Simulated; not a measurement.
## Nudged elastic band run: Ba8Ti8SiO24

input.yaml

```yaml
crystal:
  lattice:
    - [5.654034, 3.264358, 4.635851]
    - [-5.654034, 3.264358, 4.635851]
    - [0.0, -6.528716, 4.635851]
  atoms:
    - { symbol: Ba, position: [-0.00595342, -0.00611629, 0.01200835] }
    - { symbol: Ti, position: [0.25768363, 0.25752096, 0.25768729] }
    - { symbol: O, position: [0.24126665, 0.2411086, 0.01927884] }
    - { symbol: O, position: [0.0039259, 0.25180989, 0.26179102] }
    - { symbol: O, position: [0.25196335, 0.00377268, 0.26179621] }
    - { symbol: Ba, position: [0.00225736, 0.0020944, 0.50034142] }
    - { symbol: Ti, position: [0.21129794, 0.21114482, 0.79458474] }
    - { symbol: O, position: [0.24708689, 0.24693498, 0.52925183] }
    - { symbol: O, position: [-0.01342338, 0.24117426, 0.76453588] }
    - { symbol: O, position: [0.24133495, -0.01357261, 0.76453829] }
    - { symbol: Ba, position: [0.00246222, 0.5055504, 0.0038124] }
    - { symbol: Ti, position: [0.25631884, 0.75776244, 0.24797923] }
    - { symbol: O, position: [0.25187819, 0.74404153, 0.00200672] }
    - { symbol: O, position: [0.00545845, 0.75596619, 0.24992769] }
    - { symbol: O, position: [0.25634686, 0.50116786, 0.2582775] }
    - { symbol: Ba, position: [0.00306611, 0.50708688, 0.49886024] }
    - { symbol: Ti, position: [0.25800762, 0.74798647, 0.74827254] }
    - { symbol: O, position: [0.25666451, 0.74735754, 0.50463144] }
    - { symbol: O, position: [0.00416526, 0.74424137, 0.7541462] }
    - { symbol: O, position: [0.24696519, 0.47662545, 0.75858184] }
    - { symbol: Ba, position: [0.50569742, 0.00230367, 0.00380963] }
    - { symbol: Ti, position: [0.75792606, 0.25616017, 0.24795018] }
    - { symbol: O, position: [0.74420124, 0.25171454, 0.00202184] }
    - { symbol: O, position: [0.50132889, 0.25618473, 0.2582783] }
    - { symbol: O, position: [0.75613102, 0.00529858, 0.24992812] }
    - { symbol: Ba, position: [0.50723709, 0.00290164, 0.49886003] }
    - { symbol: Ti, position: [0.74814043, 0.25786749, 0.74824431] }
    - { symbol: O, position: [0.74751094, 0.25650328, 0.5046413] }
    - { symbol: O, position: [0.47677376, 0.24682034, 0.75858273] }
    - { symbol: O, position: [0.74438566, 0.00400187, 0.75415427] }
    - { symbol: Ba, position: [0.50726167, 0.50711201, 0.00312539] }
    - { symbol: Ti, position: [0.76665008, 0.76649247, 0.2393768] }
    - { symbol: O, position: [0.75651842, 0.75635715, 0.00069387] }
    - { symbol: O, position: [0.50042504, 0.77368417, 0.23167346] }
    - { symbol: O, position: [0.77383626, 0.50026732, 0.23167416] }
    - { symbol: Ba, position: [0.56648847, 0.56632884, 0.44101117] }
    - { symbol: Ti, position: [0.75845595, 0.75831689, 0.75000844] }
    - { symbol: O, position: [0.77431506, 0.77416358, 0.50598641] }
    - { symbol: O, position: [0.50153393, 0.74781008, 0.74976942] }
    - { symbol: O, position: [0.74797076, 0.50136725, 0.74977064] }
    - { symbol: Si, position: [0.37971233, 0.3795643, 0.62545246] }
basis:
  ecutwfc: 420.0
kpoints:
  mp_grid: { grid: [2, 2, 2] }
hamiltonian:
  xc: pbe
  dispersion: d3bj
  pseudopotentials: { kind: paw, paw: { folder: soft_1 } }
scf:
  occupations: { method: gaussian, width: 0.05 }
  lower_state_search: "off"
neb:
  images: 5
  f_tol: 0.05
  initial_path: idpp
  max_iterations: 32
  final_atoms:
    - { symbol: Ba, position: [0.00232722, 0.00225387, 0.00586761] }
    - { symbol: Ti, position: [0.25808554, 0.2580878, 0.24819551] }
    - { symbol: O, position: [0.24679494, 0.24678727, -0.02318128] }
    - { symbol: O, position: [0.00403527, 0.25193517, 0.2443666] }
    - { symbol: O, position: [0.25200217, 0.00395037, 0.24436826] }
    - { symbol: Ba, position: [-0.00573478, -0.00580908, 0.49427378] }
    - { symbol: Ti, position: [0.21159653, 0.21153141, 0.71159911] }
    - { symbol: O, position: [0.24127326, 0.24119872, 0.48659664] }
    - { symbol: O, position: [-0.01340395, 0.24119853, 0.74127269] }
    - { symbol: O, position: [0.24129325, -0.01346048, 0.74129318] }
    - { symbol: Ba, position: [0.00308612, 0.50748437, 0.0075227] }
    - { symbol: Ti, position: [0.25638219, 0.75846869, 0.25842062] }
    - { symbol: O, position: [0.25642304, 0.74786648, 0.0015081] }
    - { symbol: O, position: [0.00562696, 0.75642243, 0.25649944] }
    - { symbol: O, position: [0.2563914, 0.50140495, 0.24793223] }
    - { symbol: Ba, position: [0.00231746, 0.50582151, 0.50230897] }
    - { symbol: Ti, position: [0.25804805, 0.74812776, 0.75807666] }
    - { symbol: O, position: [0.25203132, 0.74431528, 0.50404612] }
    - { symbol: O, position: [0.00405648, 0.7443158, 0.75203209] }
    - { symbol: O, position: [0.24676137, 0.47676422, 0.74678067] }
    - { symbol: Ba, position: [0.50750586, 0.00310427, 0.00750674] }
    - { symbol: Ti, position: [0.75847377, 0.25632642, 0.25846825] }
    - { symbol: O, position: [0.74792694, 0.25632695, 0.00149073] }
    - { symbol: O, position: [0.50147626, 0.25632118, 0.24792543] }
    - { symbol: O, position: [0.7565049, 0.00556085, 0.25650346] }
    - { symbol: Ba, position: [0.5058717, 0.00226213, 0.50232701] }
    - { symbol: Ti, position: [0.74820096, 0.25805515, 0.75808179] }
    - { symbol: O, position: [0.74435968, 0.25194111, 0.50404113] }
    - { symbol: O, position: [0.47679631, 0.24678915, 0.74681609] }
    - { symbol: O, position: [0.74436196, 0.0039668, 0.7520088] }
    - { symbol: Ba, position: [0.56563157, 0.56558699, 0.06563828] }
    - { symbol: Ti, position: [0.76682508, 0.76680124, 0.26681727] }
    - { symbol: O, position: [0.77406828, 0.77402689, 0.00083462] }
    - { symbol: O, position: [0.5008375, 0.77402519, 0.27406487] }
    - { symbol: O, position: [0.77406171, 0.5007322, 0.27405981] }
    - { symbol: Ba, position: [0.50751903, 0.50748154, 0.50310696] }
    - { symbol: Ti, position: [0.75839836, 0.75844101, 0.75637621] }
    - { symbol: O, position: [0.75650473, 0.75642604, 0.50562791] }
    - { symbol: O, position: [0.50150695, 0.74785941, 0.75642096] }
    - { symbol: O, position: [0.74792636, 0.50141818, 0.75639513] }
    - { symbol: Si, position: [0.37980835, 0.37985048, 0.87984036] }
  order_check: true
```

Run as:

```bash
$ dft run input.yaml --threads 4 --pin off --max-ram 10240MiB --backend cpu --events-out ev --progress --plain --runs-dir out
```

Output, in part (warnings, iteration lines):

```
NEB end point (image 0): max|allowed force component| = 5.786e-3 eV/Å (the criterion of neb.relax_end_points is 1.000e-2)
NEB end point (image 6): max|allowed force component| = 9.527e-3 eV/Å (the criterion of neb.relax_end_points is 1.000e-2)
NEB iter   1: max|band force component| = 9.187e0 eV/Å  barrier→ = 4.0064 eV  barrier← = 4.1052 eV  Δτ_max = 0.1980 Å  (80 SCF iters)
NEB iter   2: max|band force component| = 3.388e0 eV/Å  barrier→ = 2.8152 eV  barrier← = 2.9140 eV  Δτ_max = 0.1477 Å  (48 SCF iters)
NEB iter   3: max|band force component| = 2.422e0 eV/Å  barrier→ = 1.7592 eV  barrier← = 1.8580 eV  Δτ_max = 0.0864 Å  (53 SCF iters)
NEB iter   4: max|band force component| = 1.476e0 eV/Å  barrier→ = 1.4439 eV  barrier← = 1.5426 eV  Δτ_max = 0.1952 Å  (46 SCF iters)
NEB iter   5: max|band force component| = 9.569e-1 eV/Å  barrier→ = 1.1377 eV  barrier← = 1.2365 eV  Δτ_max = 0.0551 Å  (50 SCF iters)
NEB iter   6: max|band force component| = 8.516e-1 eV/Å  barrier→ = 0.9871 eV  barrier← = 1.0859 eV  Δτ_max = 0.1896 Å  (44 SCF iters)
NEB iter   7: max|band force component| = 8.490e-1 eV/Å  barrier→ = 0.8993 eV  barrier← = 0.9980 eV  Δτ_max = 0.0701 Å  (46 SCF iters)
NEB iter   8: max|band force component| = 2.014e-1 eV/Å  barrier→ = 0.7907 eV  barrier← = 0.8895 eV  CI = image 3  Δτ_max = 0.1688 Å  (42 SCF iters)
NEB iter   9: max|band force component| = 6.468e-1 eV/Å  barrier→ = 0.8083 eV  barrier← = 0.9071 eV  CI = image 3  Δτ_max = 0.0517 Å  (51 SCF iters)
NEB iter  10: max|band force component| = 5.585e-1 eV/Å  barrier→ = 0.7874 eV  barrier← = 0.8862 eV  CI = image 3  Δτ_max = 0.0592 Å  (48 SCF iters)
NEB iter  11: max|band force component| = 2.110e-1 eV/Å  barrier→ = 0.7808 eV  barrier← = 0.8796 eV  CI = image 3  Δτ_max = 0.0188 Å  (38 SCF iters)
NEB iter  12: max|band force component| = 1.218e-1 eV/Å  barrier→ = 0.7733 eV  barrier← = 0.8720 eV  CI = image 3  Δτ_max = 0.0193 Å  (39 SCF iters)
NEB iter  13: max|band force component| = 1.292e-1 eV/Å  barrier→ = 0.7671 eV  barrier← = 0.8659 eV  CI = image 3  Δτ_max = 0.0097 Å  (38 SCF iters)
NEB iter  14: max|band force component| = 1.362e-1 eV/Å  barrier→ = 0.7637 eV  barrier← = 0.8624 eV  CI = image 3  Δτ_max = 0.0097 Å  (35 SCF iters)
NEB iter  15: max|band force component| = 1.235e-1 eV/Å  barrier→ = 0.7615 eV  barrier← = 0.8603 eV  CI = image 3  Δτ_max = 0.0097 Å  (36 SCF iters)
NEB iter  16: max|band force component| = 1.203e-1 eV/Å  barrier→ = 0.7608 eV  barrier← = 0.8596 eV  CI = image 3  Δτ_max = 0.0097 Å  (39 SCF iters)
NEB iter  17: max|band force component| = 8.582e-2 eV/Å  barrier→ = 0.7611 eV  barrier← = 0.8598 eV  CI = image 3  Δτ_max = 0.0097 Å  (37 SCF iters)
NEB iter  18: max|band force component| = 5.425e-2 eV/Å  barrier→ = 0.7609 eV  barrier← = 0.8597 eV  CI = image 3  Δτ_max = 0.0096 Å  (34 SCF iters)
NEB iter  19: max|band force component| = 4.949e-2 eV/Å  barrier→ = 0.7609 eV  barrier← = 0.8597 eV  CI = image 3  CI's point: of a kind that is not told: the force calls were inconclusive, a negative curvature could not be distinguished from the path's own, the only one lies far off the path, or fixed occupations may fill a level only in part  Δτ_max = 0.0000 Å  (443 SCF iters)
```

It converged. By the program's own check the climbing image is of a kind that is not told: the force calls were inconclusive, a negative curvature could not be distinguished from the path's own, the only one lies far off the path, or fixed occupations may fill a level only in part (lowest curvatures found: -0.29 and 1.26 eV/Å²). Limits of this set-up: coarse k mesh, a small cell, in which the defect meets its images, a typed lattice constant that wasn't relaxed here.

Final band (atoms are numbered from 1 in the order of the input):

| image | path coordinate (Å) | energy (eV) | O3–Ba31 (Å) | Ti7–Ba31 (Å) | O8–Si41 (Å) |
| --- | --- | --- | --- | --- | --- |
| 0 | 0.00 | 0.00 | 3.02 | 3.75 | 1.69 |
| 1 | 0.59 | 0.15 | 3.17 | 3.85 | 1.73 |
| 2 | 1.19 | 0.51 | 3.24 | 3.97 | 2.01 |
| 3 | 1.78 | 0.76 | 3.24 | 4.07 | 2.73 |
| 4 | 2.64 | 0.73 | 3.14 | 4.34 | 3.20 |
| 5 | 3.50 | 0.18 | 3.11 | 4.71 | 3.35 |
| 6 | 4.37 | -0.10 | 3.69 | 4.92 | 3.52 |

The run took 64 min on 4 threads of Arm Neoverse V1 (shared host), peak memory 5.8 GiB.
